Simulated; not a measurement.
# CH₅OSn radical: a few steps of dynamics

What does CH₅OSn radical do in its first 30 fs with a Nosé-Hoover thermostat, with the temperature set to 500 K?

The runs use an electronic-structure code, Gaussian basis; BLYP/def2-SVP.

### Step 1. Structure used throughout

The structure was relaxed beforehand with PBE0-D4 in a triple-zeta def2 set. Sn takes the def2 core potential; no spin-orbit term is included.

SMILES `[CH3][SnH][OH]`, 8 atoms, charge 0, spin multiplicity 2.

Atoms are counted from 1 here; the program's logs count them from 0.

Bond lengths: C1–Sn2 2.165 Å, C1–H4 1.090 Å, C1–H5 1.089 Å, C1–H6 1.092 Å, Sn2–O3 1.983 Å, Sn2–H7 1.730 Å, O3–H8 0.960 Å. Angles: Sn2–C1–H4 109.8°, Sn2–C1–H5 110.4°, Sn2–C1–H6 107.6°, H4–C1–H5 109.5°, H4–C1–H6 109.8°, H5–C1–H6 109.8°, C1–Sn2–O3 106.4°, C1–Sn2–H7 111.5°, O3–Sn2–H7 100.9°, Sn2–O3–H8 113.4°.

### Step 2. The run

Input file in.yaml:

```yaml
crystal:
  periodic: [false, false, false]
  atoms:
    - {symbol: C, position_ang: [-0.791684, 0.904908, -0.093624]}
    - {symbol: Sn, position_ang: [1.146441, -0.010185, 0.209257]}
    - {symbol: O, position_ang: [0.818818, -1.953689, 0.423264]}
    - {symbol: H, position_ang: [-0.666382, 1.947956, -0.384592]}
    - {symbol: H, position_ang: [-1.383395, 0.851420, 0.819297]}
    - {symbol: H, position_ang: [-1.294179, 0.356022, -0.892285]}
    - {symbol: H, position_ang: [2.088291, 0.004769, -1.241741]}
    - {symbol: H, position_ang: [0.174291, -2.158298, 1.104623]}
basis:
  gaussian: {orbitals: def2-SVP}
magnetization: {spin_polarized: true, initial_magnetization: 1}
hamiltonian: {xc: {name: BLYP}}
md: {timestep: 1 fs, n_steps: 30, ensemble: nvt_nose_hoover, temperature: 500, initial_velocities: maxwell_boltzmann, seed: 224}
```

The run is started by

```bash
> dft run in.yaml --threads 4 --pin off --events-out ev --progress --plain --max-ram 10444MiB
```

Log:

```text
Functional definition: BLYP
  name "BLYP"
  cite "Becke, Phys. Rev. A 38, 3098 (1988) doi:10.1103/PhysRevA.38.3098"
  cite "Lee, Yang & Parr, Phys. Rev. B 37, 785 (1988) doi:10.1103/PhysRevB.37.785"
  parameter beta = 0.0042
  parameter a = 0.04918
  parameter b = 0.132
  parameter c = 0.2533
  parameter d = 0.349
  exchange = b88_x(beta = beta)
  correlation = lyp_c(a = a, b = b, c = c, d = d)
882 factors; their error is unknown
mean field evaluation 1: about -8975.6819 eV, gradient 5.9e1 eV
mean field evaluation 2: about -8852.1955 eV, gradient 1.4e2 eV
mean field evaluation 4: about -8990.0222 eV, gradient 1.3e1 eV
mean field evaluation 8: about -8990.9725 eV, gradient 1.3e-1 eV
mean field evaluation 16: about -8990.9535 eV, gradient 2.0e-4 eV
mean field -8990.95351107 eV, -330.4114472448 hartree, gradient 1.7e-5 eV, S^2 0.751128; 0 other end points of the search recorded, 0 dependent functions left out
the calculation of the forces begins
reference -8990.95382336 eV, -330.4114587211 hartree; 21, 20 occupied and 58, 59 virtual orbitals, 882 factors
md step     0: t =     0.00 fs  T =   500.0 K  F+E_penalty+E_count = -8990.95351107 eV  E_kin = 0.387780 eV  conserved = -8990.56573108 eV  (31 SCF iters)
these checks for a lower state are left out or cut short: starts, cluster_reference, orbital_swaps, neighbouring_geometries, increment
882 factors; their error is unknown
mean field -8990.93491985 eV, -330.4107640300 hartree, gradient 1.5e-5 eV, S^2 0.751130; 0 other end points of the search recorded, 0 dependent functions left out
the calculation of the forces begins
reference -8990.93523145 eV, -330.4107754809 hartree; 21, 20 occupied and 58, 59 virtual orbitals, 882 factors
md step     1: t =     1.00 fs  T =   480.4 K  F+E_penalty+E_count = -8990.93491985 eV  E_kin = 0.372574 eV  conserved = -8990.56234669 eV  (31 SCF iters)
these checks for a lower state are left out or cut short: starts, cluster_reference, orbital_swaps, neighbouring_geometries, increment
882 factors; their error is unknown
mean field evaluation 32: about -8990.8445 eV, gradient 1.5e-5 eV
mean field -8990.84447242 eV, -330.4074401483 hartree, gradient 1.5e-5 eV, S^2 0.751148; 0 other end points of the search recorded, 0 dependent functions left out
the calculation of the forces begins
reference -8990.84478393 eV, -330.4074515961 hartree; 21, 20 occupied and 58, 59 virtual orbitals, 882 factors
md step     2: t =     2.00 fs  T =   371.1 K  F+E_penalty+E_count = -8990.84447242 eV  E_kin = 0.287777 eV  conserved = -8990.55670023 eV  (32 SCF iters)
[... from here on, the SCF cycles and remarks between the steps are left out ...]
md step     3: t =     3.00 fs  T =   274.1 K  F+E_penalty+E_count = -8990.76549796 eV  E_kin = 0.212586 eV  conserved = -8990.55293168 eV  (30 SCF iters)
md step     4: t =     4.00 fs  T =   265.0 K  F+E_penalty+E_count = -8990.75766105 eV  E_kin = 0.205500 eV  conserved = -8990.55221209 eV  (31 SCF iters)
md step     5: t =     5.00 fs  T =   355.0 K  F+E_penalty+E_count = -8990.83116768 eV  E_kin = 0.275303 eV  conserved = -8990.55597386 eV  (31 SCF iters)
md step     6: t =     6.00 fs  T =   469.7 K  F+E_penalty+E_count = -8990.92719242 eV  E_kin = 0.364277 eV  conserved = -8990.56311981 eV  (31 SCF iters)
md step     7: t =     7.00 fs  T =   485.1 K  F+E_penalty+E_count = -8990.94252786 eV  E_kin = 0.376244 eV  conserved = -8990.56660414 eV  (31 SCF iters)
md step     8: t =     8.00 fs  T =   363.9 K  F+E_penalty+E_count = -8990.83999850 eV  E_kin = 0.282242 eV  conserved = -8990.55818470 eV  (31 SCF iters)
md step     9: t =     9.00 fs  T =   260.1 K  F+E_penalty+E_count = -8990.74934589 eV  E_kin = 0.201698 eV  conserved = -8990.54816749 eV  (32 SCF iters)
md step    10: t =    10.00 fs  T =   327.3 K  F+E_penalty+E_count = -8990.80789562 eV  E_kin = 0.253863 eV  conserved = -8990.55465872 eV  (32 SCF iters)
md step    11: t =    11.00 fs  T =   467.6 K  F+E_penalty+E_count = -8990.92720613 eV  E_kin = 0.362658 eV  conserved = -8990.56534000 eV  (32 SCF iters)
md step    12: t =    12.00 fs  T =   495.5 K  F+E_penalty+E_count = -8990.94824706 eV  E_kin = 0.384263 eV  conserved = -8990.56498183 eV  (32 SCF iters)
md step    13: t =    13.00 fs  T =   394.1 K  F+E_penalty+E_count = -8990.86219562 eV  E_kin = 0.305624 eV  conserved = -8990.55776334 eV  (33 SCF iters)
md step    14: t =    14.00 fs  T =   284.2 K  F+E_penalty+E_count = -8990.77107446 eV  E_kin = 0.220389 eV  conserved = -8990.55203624 eV  (32 SCF iters)
md step    15: t =    15.00 fs  T =   274.0 K  F+E_penalty+E_count = -8990.76256962 eV  E_kin = 0.212509 eV  conserved = -8990.55156017 eV  (31 SCF iters)
md step    16: t =    16.00 fs  T =   373.5 K  F+E_penalty+E_count = -8990.84432810 eV  E_kin = 0.289706 eV  conserved = -8990.55631659 eV  (31 SCF iters)
md step    17: t =    17.00 fs  T =   492.0 K  F+E_penalty+E_count = -8990.94289193 eV  E_kin = 0.381609 eV  conserved = -8990.56325425 eV  (33 SCF iters)
md step    18: t =    18.00 fs  T =   506.5 K  F+E_penalty+E_count = -8990.95654127 eV  E_kin = 0.392837 eV  conserved = -8990.56599940 eV  (32 SCF iters)
md step    19: t =    19.00 fs  T =   385.7 K  F+E_penalty+E_count = -8990.85550454 eV  E_kin = 0.299121 eV  conserved = -8990.55896876 eV  (31 SCF iters)
md step    20: t =    20.00 fs  T =   263.2 K  F+E_penalty+E_count = -8990.75119852 eV  E_kin = 0.204129 eV  conserved = -8990.54987766 eV  (31 SCF iters)
md step    21: t =    21.00 fs  T =   283.8 K  F+E_penalty+E_count = -8990.77115883 eV  E_kin = 0.220067 eV  conserved = -8990.55410738 eV  (31 SCF iters)
md step    22: t =    22.00 fs  T =   384.9 K  F+E_penalty+E_count = -8990.85859269 eV  E_kin = 0.298514 eV  conserved = -8990.56337044 eV  (31 SCF iters)
md step    23: t =    23.00 fs  T =   408.7 K  F+E_penalty+E_count = -8990.87725132 eV  E_kin = 0.316976 eV  conserved = -8990.56391044 eV  (31 SCF iters)
md step    24: t =    24.00 fs  T =   323.8 K  F+E_penalty+E_count = -8990.80570736 eV  E_kin = 0.251099 eV  conserved = -8990.55857137 eV  (32 SCF iters)
md step    25: t =    25.00 fs  T =   214.5 K  F+E_penalty+E_count = -8990.71621370 eV  E_kin = 0.166375 eV  conserved = -8990.55405858 eV  (31 SCF iters)
md step    26: t =    26.00 fs  T =   167.1 K  F+E_penalty+E_count = -8990.67775974 eV  E_kin = 0.129626 eV  conserved = -8990.55255233 eV  (32 SCF iters)
md step    27: t =    27.00 fs  T =   213.2 K  F+E_penalty+E_count = -8990.71494678 eV  E_kin = 0.165369 eV  conserved = -8990.55421501 eV  (31 SCF iters)
md step    28: t =    28.00 fs  T =   315.6 K  F+E_penalty+E_count = -8990.79980420 eV  E_kin = 0.244792 eV  conserved = -8990.55997806 eV  (32 SCF iters)
md step    29: t =    29.00 fs  T =   367.3 K  F+E_penalty+E_count = -8990.84554356 eV  E_kin = 0.284830 eV  conserved = -8990.56612370 eV  (32 SCF iters)
these checks for a lower state are left out or cut short: starts, cluster_reference, orbital_swaps, neighbouring_geometries, increment
882 factors; their error is unknown
mean field -8990.77290970 eV, -330.4048102666 hartree, gradient 1.2e-5 eV, S^2 0.752263; 0 other end points of the search recorded, 0 dependent functions left out
the calculation of the forces begins
reference -8990.77322068 eV, -330.4048216951 hartree; 21, 20 occupied and 58, 59 virtual orbitals, 882 factors
882 factors; their error is unknown
mean field evaluation 256: about -8989.9151 eV, gradient 1.0e1 eV
mean field -8990.77290970 eV, -330.4048102666 hartree, gradient 1.2e-5 eV, S^2 0.752263; 2 other end points of the search recorded, 0 dependent functions left out
the calculation of the forces begins
reference -8990.77322068 eV, -330.4048216951 hartree; 21, 20 occupied and 58, 59 virtual orbitals, 882 factors
md step    30: t =    30.00 fs  T =   279.1 K  F+E_penalty+E_count = -8990.77290970 eV  E_kin = 0.216443 eV  conserved = -8990.56231283 eV  (43 SCF iters)
Total energy: -8990.77322068 eV, -330.4048216951 hartree
Atom 0 at    -0.991941     0.867595    -0.088216 Å, force     1.157694    -1.612374    -0.017314 eV/Å
Atom 1 at     1.194118     0.008184     0.207581 Å, force    -0.866373    -0.668708    -0.256703 eV/Å
Atom 2 at     0.688483    -2.056063     0.476654 Å, force     0.155384     1.141456    -0.272600 eV/Å
Atom 3 at    -0.975220     1.911885    -0.234828 Å, force     0.163393     1.855553    -0.369276 eV/Å
Atom 4 at    -1.625408     0.631461     0.747900 Å, force    -0.427660    -0.291003     1.032548 eV/Å
Atom 5 at    -1.374880     0.337064    -0.958912 Å, force    -0.103833    -0.198183    -0.632309 eV/Å
Atom 6 at     2.020933    -0.010493    -1.423443 Å, force    -0.106152     0.019324     0.335277 eV/Å
Atom 7 at    -0.286739    -1.961828     0.560076 Å, force     0.027548    -0.246065     0.180376 eV/Å
Dipole moment:    -0.246524     0.411758     0.046411 e Å
```

Run time: 27 s. Hardware: 4 threads of Arm Neoverse V2, shared host.

### Step 3. Frames and traces

Every 2 steps, with energies from the start:

```csv
time (fs),T (K),potential (meV),conserved (meV),C1–Sn2 (Å)
0.0,500,0.0,0.00,2.165
2.0,371,109.0,9.03,2.176
4.0,265,195.9,13.52,2.192
6.0,470,26.3,2.61,2.213
8.0,364,113.5,7.55,2.235
10.0,327,145.6,11.07,2.253
12.0,495,5.3,0.75,2.265
14.0,284,182.4,13.70,2.277
16.0,374,109.2,9.41,2.292
18.0,507,-3.0,-0.27,2.309
20.0,263,202.3,15.85,2.324
22.0,385,94.9,2.36,2.333
24.0,324,147.8,7.16,2.338
26.0,167,275.8,13.18,2.345
28.0,316,153.7,5.75,2.356
30.0,279,180.6,3.42,2.367
```

Positions (Å) and forces (eV/Å) at 30.0 fs:

```xyz
8

C    -0.992    0.868   -0.088    1.158   -1.612   -0.017
Sn    1.194    0.008    0.208   -0.866   -0.669   -0.257
O     0.688   -2.056    0.477    0.155    1.141   -0.273
H    -0.975    1.912   -0.235    0.163    1.856   -0.369
H    -1.625    0.631    0.748   -0.428   -0.291    1.033
H    -1.375    0.337   -0.959   -0.104   -0.198   -0.632
H     2.021   -0.010   -1.423   -0.106    0.019    0.335
H    -0.287   -1.962    0.560    0.028   -0.246    0.180
```

### Step 4. Outcome

| quantity | value |
| --- | --- |
| length | 30 steps of 1.0 fs |
| temperature, first and last frame | 500, 279 K |
| temperature, second half | mean 328 K, from 167 to 507 K |
| swing of the potential | 279 meV |
| largest change of the conserved energy | 17.56 meV |
| range of C1–Sn2 | 2.165 to 2.367 Å |

In words: The temperature starts at 500 K and ranges from 167 to 507 K; in so small a system it swings widely. The conserved energy moves by 17.56 meV, 6.3 % of the potential's swing. C1–Sn2 swings most, by 0.20 Å; no bond breaks. A run of 30 fs gives no averages.
